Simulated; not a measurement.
# C₂H₅GeO₂ (doublet): geometry optimisation

Aim: relax a generated start of C₂H₅GeO₂ (doublet) and see which bonds hold.

Computed with an electronic-structure code, Gaussian basis. Level: UKS PBE0/def2-SVP.

### 1 The system as given

10 atoms, charge 0, spin multiplicity 2.

Atoms are counted from 1 here; the program's logs count them from 0.

Bond lengths: C1–C2 1.537 Å, C1–H6 1.076 Å, C1–H7 1.087 Å, C1–H8 1.117 Å, C2–O3 1.292 Å, C2–O4 1.457 Å, O4–Ge5 1.822 Å, Ge5–H9 1.560 Å, Ge5–H10 1.511 Å. Angles: C2–C1–H6 107.5°, C2–C1–H7 109.7°, C2–C1–H8 104.5°, H6–C1–H7 114.7°, H6–C1–H8 110.5°, H7–C1–H8 109.3°, C1–C2–O3 120.7°, C1–C2–O4 117.1°, O3–C2–O4 122.1°, C2–O4–Ge5 118.7°, O4–Ge5–H9 106.2°, O4–Ge5–H10 109.7°, H9–Ge5–H10 111.6°.

As a file:

```xyz
10
C2H5GeO2
C    -0.07480   -1.68840    1.27750
C    -0.33560   -0.61600    0.20760
O    -1.37490   -0.68460   -0.55640
O     0.64400    0.45670    0.08970
Ge    0.38140    1.74870   -1.16850
H    -0.42690   -2.62730    0.88780
H     0.97490   -1.67740    1.55820
H    -0.69370   -1.36980    2.15060
H     1.54360    2.77350   -0.98870
H     0.39590    1.12890   -2.54700
```

The start is a generated structure. Sticks and bond lists go by distance. No spin-orbit coupling is included. 

### 2 The run

Contents of in.yaml:

```yaml
crystal:
  periodic: [false, false, false]
  atoms:
    - {symbol: C, position_ang: [-0.074800, -1.688400, 1.277500]}
    - {symbol: C, position_ang: [-0.335600, -0.616000, 0.207600]}
    - {symbol: O, position_ang: [-1.374900, -0.684600, -0.556400]}
    - {symbol: O, position_ang: [0.644000, 0.456700, 0.089700]}
    - {symbol: Ge, position_ang: [0.381400, 1.748700, -1.168500]}
    - {symbol: H, position_ang: [-0.426900, -2.627300, 0.887800]}
    - {symbol: H, position_ang: [0.974900, -1.677400, 1.558200]}
    - {symbol: H, position_ang: [-0.693700, -1.369800, 2.150600]}
    - {symbol: H, position_ang: [1.543600, 2.773500, -0.988700]}
    - {symbol: H, position_ang: [0.395900, 1.128900, -2.547000]}
basis:
  gaussian: {orbitals: def2-SVP}
magnetization: {spin_polarized: true, initial_magnetization: 1}
hamiltonian: {xc: pbe0}
relax: {f_tol: 0.01, max_steps: 150}
```

Launch:

```
> dft run in.yaml --threads 1 --pin off --events-out ev --progress --plain --max-ram 24576MiB --backend cuda --devices 0, --max-vram 18GiB
```

Log:

```text
Functional definition: PBE0
  name "PBE0"
  cite "Adamo & Barone, J. Chem. Phys. 110, 6158 (1999) doi:10.1063/1.478522"
  cite "Perdew, Burke & Ernzerhof, Phys. Rev. Lett. 77, 3865 (1996) doi:10.1103/PhysRevLett.77.3865"
  parent pbe
  parameter a = 0.25
  parameter kappa = 0.804
  parameter beta = 0.06672455060314922
  exchange = (1 - a)*pbe_x(kappa = kappa, mu = beta*pi^2/3) + a*exact_x
  correlation = pbe_c(beta = beta)
1231 factors; integrals over basis functions are off by at most 3.7e-4 eV
mean field evaluation 1: about -62734.6562 eV, gradient 4.1e1 eV
mean field evaluation 2: about -62718.8593 eV, gradient 7.3e1 eV
mean field evaluation 4: about -62740.8516 eV, gradient 5.5e0 eV
mean field evaluation 8: about -62741.0069 eV, gradient 4.1e-1 eV
mean field evaluation 16: about -62741.0083 eV, gradient 8.4e-4 eV
mean field -62741.00827288 eV, -2305.6895266457 hartree, gradient 6.9e-5 eV, S^2 0.751430; 0 other end points of the search recorded, 0 dependent functions left out
the calculation of the forces begins
reference -62741.00830225 eV, -2305.6895277248 hartree; 33, 32 occupied and 80, 81 virtual orbitals, 1231 factors
relax step   1: F+E_penalty+E_count = -62741.00827288 eV  Δ(F+E_penalty+E_count) = +0.000e0 eV  max|allowed force component| = 5.254e0 eV/Å  Δτ_max = 0.0000 Å  (35 SCF iters, accepted)
these checks for a lower state are left out or cut short: starts, cluster_reference, orbital_swaps, neighbouring_geometries, increment
1231 factors; integrals over basis functions are off by at most 3.5e-4 eV
mean field -62741.64674029 eV, -2305.7129898899 hartree, gradient 1.7e-5 eV, S^2 0.751477; 0 other end points of the search recorded, 0 dependent functions left out
the calculation of the forces begins
reference -62741.64676921 eV, -2305.7129909528 hartree; 33, 32 occupied and 80, 81 virtual orbitals, 1231 factors
relax step   2: F+E_penalty+E_count = -62741.64674029 eV  Δ(F+E_penalty+E_count) = -6.385e-1 eV  max|allowed force component| = 1.830e0 eV/Å  Δτ_max = 0.1842 Å  (36 SCF iters, accepted)
these checks for a lower state are left out or cut short: starts, cluster_reference, orbital_swaps, neighbouring_geometries, increment
1231 factors; integrals over basis functions are off by at most 3.4e-4 eV
mean field evaluation 32: about -62741.6839 eV, gradient 3.7e-1 eV
mean field -62741.68580164 eV, -2305.7144253681 hartree, gradient 1.8e-5 eV, S^2 0.751451; 0 other end points of the search recorded, 0 dependent functions left out
the calculation of the forces begins
reference -62741.68583052 eV, -2305.7144264295 hartree; 33, 32 occupied and 80, 81 virtual orbitals, 1231 factors
relax step   3: F+E_penalty+E_count = -62741.68580164 eV  Δ(F+E_penalty+E_count) = -3.906e-2 eV  max|allowed force component| = 1.991e0 eV/Å  Δτ_max = 0.1397 Å  (34 SCF iters, accepted)
[... from here on, the SCF cycles and remarks between the steps are left out ...]
relax step   4: F+E_penalty+E_count = -62741.59344582 eV  Δ(F+E_penalty+E_count) = +9.236e-2 eV  max|allowed force component| = 2.427e0 eV/Å  Δτ_max = 0.1915 Å  (35 SCF iters, rejected (line search))
relax step   5: F+E_penalty+E_count = -62741.75302126 eV  Δ(F+E_penalty+E_count) = -6.722e-2 eV  max|allowed force component| = 1.649e-1 eV/Å  Δτ_max = 0.0504 Å  (35 SCF iters, accepted)
relax step   6: F+E_penalty+E_count = -62741.75610638 eV  Δ(F+E_penalty+E_count) = -3.085e-3 eV  max|allowed force component| = 1.037e-1 eV/Å  Δτ_max = 0.0534 Å  (35 SCF iters, accepted)
relax step   7: F+E_penalty+E_count = -62741.75751321 eV  Δ(F+E_penalty+E_count) = -1.407e-3 eV  max|allowed force component| = 4.793e-2 eV/Å  Δτ_max = 0.0219 Å  (35 SCF iters, accepted)
relax step   8: F+E_penalty+E_count = -62741.75874971 eV  Δ(F+E_penalty+E_count) = -1.237e-3 eV  max|allowed force component| = 1.075e-1 eV/Å  Δτ_max = 0.0640 Å  (34 SCF iters, accepted)
relax step   9: F+E_penalty+E_count = -62741.75256934 eV  Δ(F+E_penalty+E_count) = +6.180e-3 eV  max|allowed force component| = 4.257e-1 eV/Å  Δτ_max = 0.1955 Å  (33 SCF iters, rejected (line search))
relax step  10: F+E_penalty+E_count = -62741.76318092 eV  Δ(F+E_penalty+E_count) = -4.431e-3 eV  max|allowed force component| = 9.276e-2 eV/Å  Δτ_max = 0.0978 Å  (33 SCF iters, accepted)
relax step  11: F+E_penalty+E_count = -62741.76272483 eV  Δ(F+E_penalty+E_count) = +4.561e-4 eV  max|allowed force component| = 2.322e-1 eV/Å  Δτ_max = 0.0995 Å  (33 SCF iters, rejected (line search))
relax step  12: F+E_penalty+E_count = -62741.76293755 eV  Δ(F+E_penalty+E_count) = +2.434e-4 eV  max|allowed force component| = 2.025e-1 eV/Å  Δτ_max = 0.0497 Å  (33 SCF iters, rejected (line search))
relax step  13: F+E_penalty+E_count = -62741.76439988 eV  Δ(F+E_penalty+E_count) = -1.219e-3 eV  max|allowed force component| = 7.375e-2 eV/Å  Δτ_max = 0.0243 Å  (34 SCF iters, accepted)
relax step  14: F+E_penalty+E_count = -62741.76617751 eV  Δ(F+E_penalty+E_count) = -1.778e-3 eV  max|allowed force component| = 2.625e-2 eV/Å  Δτ_max = 0.0500 Å  (33 SCF iters, accepted)
relax step  15: F+E_penalty+E_count = -62741.76694265 eV  Δ(F+E_penalty+E_count) = -7.651e-4 eV  max|allowed force component| = 1.590e-1 eV/Å  Δτ_max = 0.0731 Å  (33 SCF iters, accepted)
relax step  16: F+E_penalty+E_count = -62741.76717715 eV  Δ(F+E_penalty+E_count) = -2.345e-4 eV  max|allowed force component| = 1.689e-1 eV/Å  Δτ_max = 0.0132 Å  (34 SCF iters, accepted)
relax step  17: F+E_penalty+E_count = -62741.76918864 eV  Δ(F+E_penalty+E_count) = -2.011e-3 eV  max|allowed force component| = 2.692e-2 eV/Å  Δτ_max = 0.0533 Å  (33 SCF iters, accepted)
relax step  18: F+E_penalty+E_count = -62741.76959161 eV  Δ(F+E_penalty+E_count) = -4.030e-4 eV  max|allowed force component| = 5.593e-2 eV/Å  Δτ_max = 0.0339 Å  (33 SCF iters, accepted)
relax step  19: F+E_penalty+E_count = -62741.77016050 eV  Δ(F+E_penalty+E_count) = -5.689e-4 eV  max|allowed force component| = 3.574e-2 eV/Å  Δτ_max = 0.0185 Å  (30 SCF iters, accepted)
relax step  20: F+E_penalty+E_count = -62741.77038194 eV  Δ(F+E_penalty+E_count) = -2.214e-4 eV  max|allowed force component| = 4.426e-2 eV/Å  Δτ_max = 0.0302 Å  (34 SCF iters, accepted)
relax step  21: F+E_penalty+E_count = -62741.77048304 eV  Δ(F+E_penalty+E_count) = -1.011e-4 eV  max|allowed force component| = 3.842e-2 eV/Å  Δτ_max = 0.0080 Å  (29 SCF iters, accepted)
relax step  22: F+E_penalty+E_count = -62741.77068399 eV  Δ(F+E_penalty+E_count) = -2.009e-4 eV  max|allowed force component| = 2.816e-2 eV/Å  Δτ_max = 0.0203 Å  (35 SCF iters, accepted)
relax step  23: F+E_penalty+E_count = -62741.77077624 eV  Δ(F+E_penalty+E_count) = -9.226e-5 eV  max|allowed force component| = 2.743e-2 eV/Å  Δτ_max = 0.0158 Å  (35 SCF iters, accepted)
relax step  24: F+E_penalty+E_count = -62741.77068732 eV  Δ(F+E_penalty+E_count) = +8.892e-5 eV  max|allowed force component| = 5.528e-2 eV/Å  Δτ_max = 0.0204 Å  (34 SCF iters, rejected (line search))
these checks for a lower state are left out or cut short: starts, cluster_reference, orbital_swaps, neighbouring_geometries, increment
1231 factors; integrals over basis functions are off by at most 3.9e-4 eV
mean field -62741.77083659 eV, -2305.7175503451 hartree, gradient 2.4e-5 eV, S^2 0.751472; 0 other end points of the search recorded, 0 dependent functions left out
the calculation of the forces begins
reference -62741.77086546 eV, -2305.7175514059 hartree; 33, 32 occupied and 80, 81 virtual orbitals, 1231 factors
relax step  25: F+E_penalty+E_count = -62741.77083659 eV  Δ(F+E_penalty+E_count) = -6.035e-5 eV  max|allowed force component| = 8.474e-3 eV/Å  Δτ_max = 0.0099 Å  (29 SCF iters, accepted)
1231 factors; integrals over basis functions are off by at most 3.9e-4 eV
mean field evaluation 192: about -62740.4070 eV, gradient 1.8e1 eV
mean field -62741.77083659 eV, -2305.7175503451 hartree, gradient 2.4e-5 eV, S^2 0.751472; 1 other end points of the search recorded, 0 dependent functions left out
the calculation of the forces begins
reference -62741.77086546 eV, -2305.7175514059 hartree; 33, 32 occupied and 80, 81 virtual orbitals, 1231 factors
Total energy: -62741.77086546 eV, -2305.7175514059 hartree
Atom 0 at    -0.088841    -1.598175     1.221565 Å, force    -0.004704    -0.008474     0.003548 eV/Å
Atom 1 at    -0.314923    -0.590633     0.133382 Å, force     0.006702    -0.007556    -0.002811 eV/Å
Atom 2 at    -1.139059    -0.697573    -0.747604 Å, force    -0.001704     0.003634     0.000882 eV/Å
Atom 3 at     0.487994     0.463706     0.215390 Å, force    -0.001048     0.005925    -0.000688 eV/Å
Atom 4 at     0.239572     1.654957    -1.177536 Å, force     0.000124    -0.000705    -0.001820 eV/Å
Atom 5 at    -0.793950    -2.429985     1.115563 Å, force     0.003808     0.004828    -0.001781 eV/Å
Atom 6 at     0.945536    -1.969163     1.172378 Å, force    -0.003619     0.002525    -0.000468 eV/Å
Atom 7 at    -0.211847    -1.116011     2.202232 Å, force     0.001508     0.000810     0.000762 eV/Å
Atom 8 at     1.216821     2.780134    -0.748657 Å, force    -0.000628    -0.001750    -0.000607 eV/Å
Atom 9 at     0.692597     0.947042    -2.475913 Å, force    -0.000438     0.000764     0.002983 eV/Å
Dipole moment:     0.227723     0.085053     0.162372 e Å
```

Wall time 1.8 min (1 × NVIDIA H100 80GB HBM3 with 1 thread of AMD EPYC 7R13 (Zen 3), shared host); peak host memory 1.6 GiB.

Relaxation path: (the energy doesn't fall at every step)

```tsv
step	energy from step 1 (eV)	largest force component (eV/Å)
1	0.0000	5.2544
2	-0.6385	1.8296
3	-0.6775	1.9909
4	-0.5852	2.4266
5	-0.7447	0.1649
6	-0.7478	0.1037
7	-0.7492	0.0479
8	-0.7505	0.1075
9	-0.7443	0.4257
10	-0.7549	0.0928
11	-0.7545	0.2322
12	-0.7547	0.2025
13	-0.7561	0.0738
14	-0.7579	0.0262
15	-0.7587	0.1590
16	-0.7589	0.1689
17	-0.7609	0.0269
18	-0.7613	0.0559
19	-0.7619	0.0357
20	-0.7621	0.0443
21	-0.7622	0.0384
22	-0.7624	0.0282
23	-0.7625	0.0274
24	-0.7624	0.0553
25	-0.7626	0.0085
```

Bond lengths before and after, largest changes first:

```tsv
bond	before (Å)	after (Å)	change (Å)
C2–O4	1.457	1.328	-0.130
C2–O3	1.292	1.211	-0.081
C1–C2	1.537	1.500	-0.037
Ge5–H10	1.511	1.547	+0.035
O4–Ge5	1.822	1.850	+0.027
C1–H6	1.076	1.096	+0.020
C1–H8	1.117	1.100	-0.017
C1–H7	1.087	1.100	+0.013
```

Mulliken charges at the end point, from the report:

```tsv
atom	value (e)
C1	-0.05
C2	0.21
O3	-0.28
O4	-0.45
Ge5	0.45
H6	0.07
H7	0.08
H8	0.08
H9	-0.06
H10	-0.04
```

At the end: Bond lengths: C1–C2 1.500 Å, C1–H6 1.096 Å, C1–H7 1.100 Å, C1–H8 1.100 Å, C2–O3 1.211 Å, C2–O4 1.328 Å, O4–Ge5 1.850 Å, Ge5–H9 1.551 Å, Ge5–H10 1.547 Å. Angles: C2–C1–H6 110.0°, C2–C1–H7 109.6°, C2–C1–H8 109.6°, H6–C1–H7 110.2°, H6–C1–H8 110.3°, H7–C1–H8 107.0°, C1–C2–O3 124.8°, C1–C2–O4 113.4°, O3–C2–O4 121.8°, C2–O4–Ge5 112.6°, O4–Ge5–H9 100.0°, O4–Ge5–H10 107.3°, H9–Ge5–H10 112.3°.

### 3 Outcome

| quantity | value |
| --- | --- |
| steps | 25 |
| energy gained | 0.763 eV |
| shift from the start (rms) | 0.351 Å |
| total energy | -62741.7709 eV |
| dipole moment | 1.40 D |
| ⟨S²⟩ | 0.751 |

**Reading.** The bonds of the start are those of the end. C2–O4 went from 1.457 to 1.328 Å. No vibrations were run, so this is a stationary point, not a proven minimum, and this spin need not be the ground state's.
